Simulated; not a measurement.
# GaN2+ (triplet): one geometry, many settings, part 2 of 2

Gaussian basis; the settings change from run to run. Earlier steps stand in the parts before.

## Step 8: CCSD(T) on UHF/def2-SVP

File in.yaml:

```yaml
crystal:
  periodic: [false, false, false]
  atoms:
    - {symbol: N, position_ang: [0.000000, 0.000000, 1.806600]}
    - {symbol: Ga, position_ang: [0.000000, 0.000000, 0.000000]}
    - {symbol: N, position_ang: [0.000000, 0.000000, -1.806600]}
basis:
  gaussian: {orbitals: def2-SVP}
total_charge: 1
magnetization: {spin_polarized: true, initial_magnetization: 2}
correlation: {method: ccsd_t, electrons: valence}
accuracy: high
```

The run is started by

```sh
> dft run in.yaml --threads 1 --pin off --events-out ev --progress --plain --max-ram 2393MiB
```

Log:

```text
Functional definition: HF
  name "HF"
  cite "Fock, Z. Phys. 61, 126 (1930) doi:10.1007/BF01340294"
  parent pbe
  exchange = exact_x
  correlation = 0
1136 factors; integrals over basis functions are off by at most 9.9e-9 eV
mean field evaluation 1: about -55267.0435 eV, gradient 1.8e1 eV
mean field evaluation 2: about -55267.1009 eV, gradient 1.8e1 eV
mean field evaluation 4: about -55269.8612 eV, gradient 3.3e0 eV
mean field evaluation 8: about -55270.2047 eV, gradient 3.8e-1 eV
mean field evaluation 16: about -55270.2126 eV, gradient 9.9e-3 eV
mean field evaluation 32: about -55275.4927 eV, gradient 2.8e-4 eV
mean field evaluation 64: about -55270.7831 eV, gradient 1.4e-1 eV
mean field evaluation 96: about -55270.7861 eV, gradient 2.1e-8 eV
mean field evaluation 128: about -55272.0960 eV, gradient 3.7e-8 eV
mean field evaluation 160: about -55270.7861 eV, gradient 7.3e-3 eV
mean field evaluation 192: about -55275.4869 eV, gradient 3.6e-1 eV
mean field evaluation 224: about -55275.4827 eV, gradient 5.0e-1 eV
mean field evaluation 256: about -55270.7472 eV, gradient 1.9e0 eV
mean field evaluation 288: about -55271.1909 eV, gradient 1.4e1 eV
mean field evaluation 320: about -55275.4927 eV, gradient 2.1e-2 eV
mean field evaluation 352: about -55275.4925 eV, gradient 5.8e-2 eV
mean field evaluation 384: about -55273.6243 eV, gradient 6.3e-1 eV
mean field evaluation 416: about -55272.0712 eV, gradient 3.5e0 eV
mean field evaluation 448: about -55273.6377 eV, gradient 7.0e-4 eV
mean field evaluation 480: about -55273.6377 eV, gradient 1.1e-2 eV
mean field evaluation 512: about -55271.7978 eV, gradient 3.7e-2 eV
mean field evaluation 544: about -55273.4220 eV, gradient 1.5e0 eV
mean field evaluation 576: about -55273.6022 eV, gradient 3.1e-3 eV
mean field evaluation 608: about -55266.9182 eV, gradient 1.9e1 eV
mean field evaluation 640: about -55270.0516 eV, gradient 1.6e-2 eV
mean field evaluation 672: about -55272.0960 eV, gradient 1.1e-3 eV
mean field evaluation 704: about -55270.7747 eV, gradient 5.7e-1 eV
mean field evaluation 736: about -55270.3289 eV, gradient 1.8e0 eV
mean field evaluation 768: about -55270.2564 eV, gradient 2.5e-2 eV
mean field evaluation 800: about -55269.1435 eV, gradient 1.0e1 eV
mean field evaluation 832: about -55268.1501 eV, gradient 2.7e-1 eV
mean field evaluation 864: about -55268.0514 eV, gradient 5.1e-4 eV
mean field evaluation 896: about -55269.1485 eV, gradient 3.1e-1 eV
mean field evaluation 928: about -55269.5228 eV, gradient 1.5e-2 eV
mean field evaluation 960: about -55274.3930 eV, gradient 6.5e0 eV
mean field evaluation 992: about -55273.6022 eV, gradient 3.9e-2 eV
mean field evaluation 1024: about -55273.5757 eV, gradient 1.7e0 eV
mean field evaluation 1056: about -55273.6022 eV, gradient 1.6e-2 eV
mean field evaluation 1088: about -55275.4927 eV, gradient 6.7e-3 eV
mean field evaluation 1120: about -55273.6329 eV, gradient 5.3e-1 eV
mean field evaluation 1152: about -55275.4927 eV, gradient 1.4e-3 eV
mean field evaluation 1184: about -55273.6377 eV, gradient 1.0e-2 eV
mean field evaluation 1216: about -55273.6374 eV, gradient 6.2e-2 eV
mean field evaluation 1248: about -55272.2568 eV, gradient 7.9e0 eV
mean field evaluation 1280: about -55273.3518 eV, gradient 1.9e-1 eV
mean field evaluation 1312: about -55269.4099 eV, gradient 4.0e-1 eV
mean field evaluation 1344: about -55273.2551 eV, gradient 5.8e-1 eV
mean field -55275.49270658 eV, -2031.3368898921 hartree, gradient 1.8e-8 eV, S^2 3.031580; 16 other end points of the search recorded, 0 dependent functions left out
determinant -55275.49270658 eV, -2031.3368898921 hartree, with singles and doubles -55286.42375207 eV, -2031.7385984045 hartree
determinant -55273.81235461 eV, -2031.2751380961 hartree, with singles and doubles -55284.89308817 eV, -2031.6823475438 hartree
determinant -55273.74291841 eV, -2031.2725863629 hartree, with singles and doubles -55284.73172194 eV, -2031.6764174442 hartree
determinant -55273.63766765 eV, -2031.2687184690 hartree, with singles and doubles -55285.14524719 eV, -2031.6916142167 hartree
determinant -55273.60220406 eV, -2031.2674152059 hartree, with singles and doubles -55284.66787369 eV, -2031.6740710643 hartree
determinant -55273.34964650 eV, -2031.2581338869 hartree, with singles and doubles -55284.93170022 eV, -2031.6837665104 hartree
determinant -55272.82219064 eV, -2031.2387502414 hartree, with singles and doubles -55283.87558187 eV, -2031.6449548768 hartree
determinant -55272.09596902 eV, -2031.2120620893 hartree, with singles and doubles -55284.32965665 eV, -2031.6616418175 hartree
determinant -55270.21256696 eV, -2031.1428483402 hartree, with singles and doubles -55284.14993801 eV, -2031.6550372792 hartree
determinant -55270.78613181 eV, -2031.1639264595 hartree, with singles and doubles -55285.31194587 eV, -2031.6977402803 hartree
11 core orbitals not correlated: weight in the atoms' cores, before any rotation towards them, 1.000 or more for the frozen orbitals, at most 0.000 for the correlated occupied ones
reference -55275.49270658 eV, -2031.3368898921 hartree; 12, 10 occupied and 37, 39 virtual orbitals, 1136 factors
second order -10.15814330 eV of doubles, -0.00000000 eV of singles
cycle   1  -10.94269685 eV  change   -1.2e-2 eV  update   1.2e-2
cycle   2  -10.96685243 eV  change   -2.4e-2 eV  update   1.0e-2
cycle   3  -11.01156111 eV  change   -4.5e-2 eV  update   8.3e-3
cycle   4  -11.02837854 eV  change   -1.7e-2 eV  update   3.9e-3
cycle   5  -11.04235215 eV  change   -1.4e-2 eV  update   1.2e-3
cycle   6  -11.04553596 eV  change   -3.2e-3 eV  update   4.3e-4
cycle   7  -11.04518753 eV  change    3.5e-4 eV  update   2.2e-4
cycle   8  -11.04517495 eV  change    1.3e-5 eV  update   1.5e-4
cycle   9  -11.04517183 eV  change    3.1e-6 eV  update   1.0e-4
cycle  10  -11.04511960 eV  change    5.2e-5 eV  update   7.1e-5
cycle  11  -11.04516637 eV  change   -4.7e-5 eV  update   5.1e-5
cycle  12  -11.04512810 eV  change    3.8e-5 eV  update   3.5e-5
cycle  13  -11.04516288 eV  change   -3.5e-5 eV  update   2.2e-5
cycle  14  -11.04516947 eV  change   -6.6e-6 eV  update   1.5e-5
cycle  15  -11.04516337 eV  change    6.1e-6 eV  update   1.2e-5
cycle  16  -11.04515660 eV  change    6.8e-6 eV  update   8.2e-6
cycle  17  -11.04514254 eV  change    1.4e-5 eV  update   5.8e-6
cycle  18  -11.04514372 eV  change   -1.2e-6 eV  update   3.7e-6
cycle  19  -11.04514964 eV  change   -5.9e-6 eV  update   1.9e-6
cycle  20  -11.04515330 eV  change   -3.7e-6 eV  update   8.9e-7
cycle  21  -11.04515562 eV  change   -2.3e-6 eV  update   4.5e-7
cycle  22  -11.04515609 eV  change   -4.7e-7 eV  update   2.4e-7
cycle  23  -11.04515621 eV  change   -1.2e-7 eV  update   1.6e-7
cycle  24  -11.04515633 eV  change   -1.2e-7 eV  update   1.1e-7
cycle  25  -11.04515644 eV  change   -1.2e-7 eV  update   9.0e-8
cycle  26  -11.04515633 eV  change    1.2e-7 eV  update   8.0e-8
cycle  27  -11.04515630 eV  change    2.3e-8 eV  update   6.3e-8
cycle  28  -11.04515639 eV  change   -8.4e-8 eV  update   5.9e-8
cycle  29  -11.04515631 eV  change    7.8e-8 eV  update   1.5e-7
cycle  30  -11.04515643 eV  change   -1.2e-7 eV  update   1.0e-7
cycle  31  -11.04515663 eV  change   -1.9e-7 eV  update   8.0e-8
cycle  32  -11.04515676 eV  change   -1.4e-7 eV  update   5.9e-8
cycle  33  -11.04515689 eV  change   -1.3e-7 eV  update   4.5e-8
cycle  34  -11.04515703 eV  change   -1.4e-7 eV  update   2.9e-8
cycle  35  -11.04515702 eV  change    1.3e-8 eV  update   1.2e-8
cycle  36  -11.04515700 eV  change    1.7e-8 eV  update   9.1e-9
cycle  37  -11.04515702 eV  change   -1.8e-8 eV  update   6.8e-9
cycle  38  -11.04515702 eV  change    2.6e-9 eV  update   4.4e-9
cycle  39  -11.04515702 eV  change   6.1e-10 eV  update   2.9e-9
cycle  40  -11.04515702 eV  change   4.7e-10 eV  update   1.7e-9
perturbative correction -0.52927183 eV, -0.0194503809 hartree
WARN: the results are in doubt because among natural orbitals the method converges to other amplitudes
Total energy: -55287.06713542 eV, -2031.7622423067 hartree
In doubt: among natural orbitals the method converges to other amplitudes
```

Run time: 54 s. Hardware: 1 thread of Arm Neoverse V1, shared host; peak memory 0.29 GiB.

From the report: ⟨S²⟩ of the determinant 3.032 (pure triplet: 2.00); correlation -11.5744 eV; T1 0.020; largest double amplitude 0.15. The determinant is far from a pure spin state, so its energy mixes those of several spin states (harmless only where they are near-degenerate, as at dissociation). The program marks this result as in doubt; its last lines say why.

## Step 9: CISDT/STO-3G

File in.yaml:

```yaml
crystal:
  periodic: [false, false, false]
  atoms:
    - {symbol: N, position_ang: [0.000000, 0.000000, 1.806600]}
    - {symbol: Ga, position_ang: [0.000000, 0.000000, 0.000000]}
    - {symbol: N, position_ang: [0.000000, 0.000000, -1.806600]}
basis:
  gaussian: {orbitals: STO-3G}
total_charge: 1
magnetization: {spin_polarized: false, initial_magnetization: 2}
hamiltonian: {pseudopotentials: {relativity: scalar}}
correlation: {active_space: {ras: {orbitals: [10, 2, 5], electrons: 22, max_holes: 3, max_particles: 3}, fixed_orbitals: true}}
accuracy: high
output: {forces: true}
```

Launched as before.

Log:

```text
Functional definition: HF
  name "HF"
  cite "Fock, Z. Phys. 61, 126 (1930) doi:10.1007/BF01340294"
  parent pbe
  exchange = exact_x
  correlation = 0
417 factors; integrals over basis functions are off by at most 2.0e-8 eV
mean field evaluation 1: about -54857.5386 eV, gradient 2.6e2 eV
mean field evaluation 2: about -54857.5987 eV, gradient 2.6e2 eV
mean field evaluation 4: about -54851.6568 eV, gradient 2.2e2 eV
mean field evaluation 8: about -55037.6629 eV, gradient 3.6e0 eV
mean field evaluation 16: about -55037.7381 eV, gradient 3.9e-2 eV
mean field evaluation 32: about -54857.5386 eV, gradient 2.6e2 eV
mean field evaluation 64: about -55038.3678 eV, gradient 9.9e0 eV
mean field evaluation 96: about -55039.2363 eV, gradient 1.0e-7 eV
mean field evaluation 128: about -55039.2118 eV, gradient 2.4e-1 eV
mean field evaluation 160: about -55040.2450 eV, gradient 4.5e-4 eV
mean field evaluation 192: about -55039.8651 eV, gradient 7.0e0 eV
mean field evaluation 224: about -55037.9627 eV, gradient 1.6e0 eV
mean field evaluation 256: about -55038.7879 eV, gradient 3.4e0 eV
mean field evaluation 288: about -55022.5342 eV, gradient 8.9e0 eV
mean field evaluation 320: about -55034.5602 eV, gradient 3.6e0 eV
mean field -55041.00092275 eV, -2022.7194757808 hartree, gradient 2.8e-8 eV, S^2 2.000000; 26 other end points of the search recorded, 0 dependent functions left out
reference -55041.00092275 eV, -2022.7194757808 hartree; 23, 21 occupied and 5, 7 virtual orbitals, 417 factors
state -55047.57636125 eV, -2022.9611186886 hartree
the calculation of the forces begins
WARN: the results are in doubt because the forces break the atoms' symmetry
Total energy: -55047.57636125 eV, -2022.9611186886 hartree
Relativity: scalar
Atom 0 at     0.000000     0.000000     1.806600 Å, force     0.000000     0.000000    -1.580657 eV/Å
Atom 1 at     0.000000     0.000000     0.000000 Å, force    -0.000000     0.000000     0.602983 eV/Å
Atom 2 at     0.000000     0.000000    -1.806600 Å, force    -0.000000    -0.000000     0.977674 eV/Å
Dipole moment:     0.000000     0.000000     0.011239 e Å
In doubt: the forces break the atoms' symmetry
```

Run time: 24 s. Hardware: 1 thread of Arm Neoverse V1, shared host.

From the report: 95,855 determinants. Mind the lines of doubt at the end of the log.

## Step 10: CCSD on UHF/cc-pVDZ

File in.yaml:

```yaml
crystal:
  periodic: [false, false, false]
  atoms:
    - {symbol: N, position_ang: [0.000000, 0.000000, 1.806600]}
    - {symbol: Ga, position_ang: [0.000000, 0.000000, 0.000000]}
    - {symbol: N, position_ang: [0.000000, 0.000000, -1.806600]}
basis:
  gaussian: {orbitals: cc-pVDZ, fitting: {mean_field: def2-universal-jkfit}, point_charges: [{charge: -1.00, position_ang: [4.067, -0.323, -0.691]}]}
total_charge: 1
magnetization: {spin_polarized: true, initial_magnetization: 2}
correlation: {method: ccsd, electrons: outside_noble_gas}
```

Same command.

Log:

```text
Functional definition: HF
  name "HF"
  cite "Fock, Z. Phys. 61, 126 (1930) doi:10.1007/BF01340294"
  parent pbe
  exchange = exact_x
  correlation = 0
420 factors; integrals over basis functions are off by at most 5.7e-2 eV
mean field evaluation 1: about -55278.0414 eV, gradient 2.6e1 eV
mean field evaluation 2: about -55271.4154 eV, gradient 4.3e1 eV
mean field evaluation 4: about -55282.6999 eV, gradient 3.9e0 eV
mean field evaluation 8: about -55282.6865 eV, gradient 1.4e0 eV
mean field evaluation 16: about -55287.9532 eV, gradient 1.0e-2 eV
mean field evaluation 32: about -55285.2656 eV, gradient 2.0e-6 eV
mean field evaluation 64: about -55283.2163 eV, gradient 3.3e0 eV
mean field evaluation 96: about -55286.0130 eV, gradient 6.8e0 eV
mean field evaluation 128: about -55287.9532 eV, gradient 7.8e-3 eV
mean field evaluation 160: about -55287.9552 eV, gradient 1.2e-2 eV
mean field evaluation 192: about -55287.9554 eV, gradient 4.1e-5 eV
mean field evaluation 224: about -55283.0593 eV, gradient 3.0e0 eV
mean field evaluation 256: about -55287.9554 eV, gradient 7.1e-2 eV
mean field evaluation 288: about -55287.9529 eV, gradient 2.8e-3 eV
mean field evaluation 320: about -55287.9139 eV, gradient 7.7e-1 eV
mean field evaluation 352: about -55278.8959 eV, gradient 1.8e1 eV
mean field evaluation 384: about -55285.3409 eV, gradient 2.7e0 eV
mean field evaluation 416: about -55286.1687 eV, gradient 2.2e-2 eV
mean field evaluation 448: about -55285.9792 eV, gradient 2.9e-1 eV
mean field evaluation 480: about -55285.5776 eV, gradient 2.6e-4 eV
mean field evaluation 512: about -55283.9895 eV, gradient 1.9e0 eV
mean field evaluation 544: about -55283.9375 eV, gradient 1.4e-1 eV
mean field evaluation 576: about -55285.9889 eV, gradient 4.0e-1 eV
mean field evaluation 608: about -55287.9498 eV, gradient 1.5e-1 eV
mean field evaluation 640: about -55282.6509 eV, gradient 2.8e-1 eV
mean field evaluation 672: about -55282.8580 eV, gradient 2.1e0 eV
mean field evaluation 704: about -55287.9528 eV, gradient 9.1e-3 eV
mean field evaluation 736: about -55286.0950 eV, gradient 3.7e-2 eV
mean field evaluation 768: about -55285.9108 eV, gradient 2.3e-3 eV
mean field evaluation 800: about -55286.1392 eV, gradient 4.8e-1 eV
mean field evaluation 832: about -55286.0624 eV, gradient 1.0e-2 eV
mean field evaluation 864: about -55284.5027 eV, gradient 1.1e1 eV
mean field evaluation 896: about -55286.1688 eV, gradient 6.4e-2 eV
mean field evaluation 928: about -55285.9444 eV, gradient 3.5e-3 eV
mean field evaluation 960: about -55285.9894 eV, gradient 4.2e-1 eV
mean field evaluation 992: about -55281.8082 eV, gradient 7.9e-1 eV
mean field evaluation 1024: about -55281.4959 eV, gradient 9.6e-3 eV
mean field evaluation 1056: about -55281.5974 eV, gradient 2.3e-1 eV
mean field -55287.95544948 eV, -2031.7948872463 hartree, gradient 1.6e-10 eV, S^2 3.035511; 40 other end points of the search recorded, 0 dependent functions left out
determinant -55287.95544948 eV, -2031.7948872463 hartree, with singles and doubles -55295.24383245 eV, -2032.0627303802 hartree
determinant -55287.95426744 eV, -2031.7948438070 hartree, with singles and doubles -55295.24082621 eV, -2032.0626199028 hartree
determinant -55287.95418928 eV, -2031.7948409349 hartree, with singles and doubles -55295.24068018 eV, -2032.0626145363 hartree
determinant -55287.95329855 eV, -2031.7948082009 hartree, with singles and doubles -55295.24301384 eV, -2032.0627002967 hartree
determinant -55287.95294041 eV, -2031.7947950394 hartree, with singles and doubles -55295.24319275 eV, -2032.0627068714 hartree
determinant -55287.95290868 eV, -2031.7947938736 hartree, with singles and doubles -55295.24318272 eV, -2032.0627065029 hartree
determinant -55287.95279467 eV, -2031.7947896837 hartree, with singles and doubles -55295.24313985 eV, -2032.0627049277 hartree
determinant -55287.95158451 eV, -2031.7947452112 hartree, with singles and doubles -55295.23986140 eV, -2032.0625844466 hartree
determinant -55286.16888020 eV, -2031.7292320361 hartree, with singles and doubles -55294.03297127 eV, -2032.0182320524 hartree
determinant -55286.13340091 eV, -2031.7279281964 hartree, with singles and doubles -55293.99396425 eV, -2032.0167985711 hartree
determinant -55286.09505581 eV, -2031.7265190399 hartree, with singles and doubles -55293.51447676 eV, -2031.9991777307 hartree
determinant -55286.06243208 eV, -2031.7253201399 hartree, with singles and doubles -55293.47713872 eV, -2031.9978055831 hartree
determinant -55286.02483379 eV, -2031.7239384282 hartree, with singles and doubles -55293.88350854 eV, -2032.0127393983 hartree
determinant -55286.01769111 eV, -2031.7236759395 hartree, with singles and doubles -55293.42817621 eV, -2031.9960062440 hartree
determinant -55285.98530022 eV, -2031.7224855962 hartree, with singles and doubles -55293.85293031 eV, -2032.0116156692 hartree
determinant -55285.98038450 eV, -2031.7223049471 hartree, with singles and doubles -55293.45776057 eV, -2031.9970934490 hartree
determinant -55285.94445648 eV, -2031.7209846165 hartree, with singles and doubles -55293.42431330 eV, -2031.9958642848 hartree
determinant -55285.94165485 eV, -2031.7208816585 hartree, with singles and doubles -55293.34976387 eV, -2031.9931246437 hartree
determinant -55285.91077545 eV, -2031.7197468616 hartree, with singles and doubles -55293.37416865 eV, -2031.9940215028 hartree
determinant -55285.83304214 eV, -2031.7168902150 hartree, with singles and doubles -55293.30070967 eV, -2031.9913219350 hartree
determinant -55285.57760507 eV, -2031.7075030760 hartree, with singles and doubles -55293.55866788 eV, -2032.0008017243 hartree
determinant -55285.26560106 eV, -2031.6960371399 hartree, with singles and doubles -55292.73735551 eV, -2031.9706190514 hartree
determinant -55285.02930184 eV, -2031.6873533040 hartree, with singles and doubles -55292.40267134 eV, -2031.9583196353 hartree
determinant -55282.69525210 eV, -2031.6015785578 hartree, with singles and doubles -55292.97553010 eV, -2031.9793718063 hartree
determinant -55287.95544948 eV, -2031.7948872463 hartree, with singles and doubles -55295.35332352 eV, -2032.0667541026 hartree
determinant -55287.95426744 eV, -2031.7948438070 hartree, with singles and doubles -55295.35044763 eV, -2032.0666484159 hartree
determinant -55287.95418928 eV, -2031.7948409349 hartree, with singles and doubles -55295.35031538 eV, -2032.0666435555 hartree
determinant -55287.95329855 eV, -2031.7948082009 hartree, with singles and doubles -55295.35231841 eV, -2032.0667171655 hartree
determinant -55287.95294041 eV, -2031.7947950394 hartree, with singles and doubles -55295.35271896 eV, -2032.0667318856 hartree
determinant -55287.95290868 eV, -2031.7947938736 hartree, with singles and doubles -55295.35272369 eV, -2032.0667320594 hartree
determinant -55287.95279467 eV, -2031.7947896837 hartree, with singles and doubles -55295.35274302 eV, -2032.0667327696 hartree
determinant -55287.95158451 eV, -2031.7947452112 hartree, with singles and doubles -55295.34967016 eV, -2032.0666198444 hartree
16 core orbitals not correlated: weight in the atoms' cores, before any rotation towards them, 0.918 or more for the frozen orbitals, at most 0.057 for the correlated occupied ones
reference -55287.95544948 eV, -2031.7948872463 hartree; 7, 5 occupied and 32, 34 virtual orbitals, 420 factors
second order -6.09380261 eV of doubles, -0.00000000 eV of singles
cycle   1  -7.39787007 eV  change    4.0e-6 eV  update   7.0e-6
cycle   2  -7.39786821 eV  change    1.9e-6 eV  update   6.1e-6
cycle   3  -7.39785939 eV  change    8.8e-6 eV  update   5.4e-6
cycle   4  -7.39785574 eV  change    3.6e-6 eV  update   3.0e-6
WARN: the results are in doubt because among natural orbitals the method converges to other amplitudes
Total energy: -55295.35330522 eV, -2032.0667534303 hartree
In doubt: among natural orbitals the method converges to other amplitudes
```

Wall time 50 s (1 thread of Arm Neoverse V1, shared host).

From the report: ⟨S²⟩ of the determinant 3.036 (pure triplet: 2.00); correlation -7.3979 eV; T1 0.022; largest double amplitude 0.14. The determinant is far from a pure spin state, so its energy mixes those of several spin states (harmless only where they are near-degenerate, as at dissociation). Mind the lines of doubt at the end of the log.

## Step 11: The runs in one table

 † marks a result that the program doubts.

```tsv
level	correlated	functions	energy (eV)	time
MRCISD+Q(relaxed)(6,5)/STO-3G	valence	28	-54646.4976	5 s
CISD/cc-pVDZ	outside noble gas	55	-55289.4782	4.8 s
MP2 on ROHF/6-31G	all	47	-55283.3592	1 s
BCCD on UHF/cc-pVDZ †	valence	55	-55292.2009	25 s
CASSCF(4,5)/6-31G		47	-55275.5502	16 s
CASSCF(10,7)/cc-pVDZ		55	-55284.7725	11 s
CCSD(T) on UHF/def2-SVP †	valence	60	-55287.0671	54 s
CISDT/STO-3G (relativity set) †	valence	28	-55047.5764	24 s
CCSD on UHF/cc-pVDZ (beside a point charge) †	outside noble gas	55	-55295.3533	50 s
```

## Step 12: Summary of results

What follows sums up all 2 parts.

| quantity | value |
| --- | --- |
| runs | 9 |
| quickest | MP2 on ROHF/6-31G, 1 s |
| slowest | CCSD(T) on UHF/def2-SVP †, 54 s |

In words: Total energies in different bases, with other cores or another treatment of relativity can't be set against each other. CCSD(T) on UHF/def2-SVP † took 52 times as long as MP2 on ROHF/6-31G; the jobs differ in more than the method.
